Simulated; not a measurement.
# Se3Br: one candidate structure, part 2 of 2

Aim: relax Se3Br from this start, structure listed in a database for this formula (I4/mmm, No. 139), and see where it ends.

DFT PBE, scalar-relativistic, plane waves, PAW.

### Step 4. Results

What follows sums up all 2 parts. Changes of volume or cell count from the first structure of part 1.

Formation energies count from the elements, computed with the same settings in runs not shown here.

```
                          quantity                                                                       value
               cell (conventional)  a = 3.806 Å, b = 3.806 Å, c = 17.916 Å, α = 90.00°, β = 90.00°, γ = 90.00°
                       space group                                                            I4/mmm (No. 139)
                            volume                                                               32.44 Å³/atom
                   gap on the mesh                                                                none (metal)
formation energy from the elements                                                              +0.298 eV/atom
```

In words: The space group stayed I4/mmm, and from the first guess the volume went from 30.66 to 32.44 Å³/atom. The formation energy of +0.30 eV/atom is positive, so the elements lie lower than this structure; another structure of the compound can lie lower. The final runs have no spin polarisation, so no magnetic state was tried and one may lie lower.

Wall-clock times with 4 atoms in the input: PBE single point, 6.6 s; PBE cell relaxation, 15 min. They ran on one thread of Arm Neoverse V2. Launch command: `dft run input.yaml --threads 1 --pin off --max-ram 2560MiB --backend cpu --events-out ev --progress --plain --runs-dir out`. Each time covers all that its run computed. The hosts were shared with other jobs. The program was a development build.
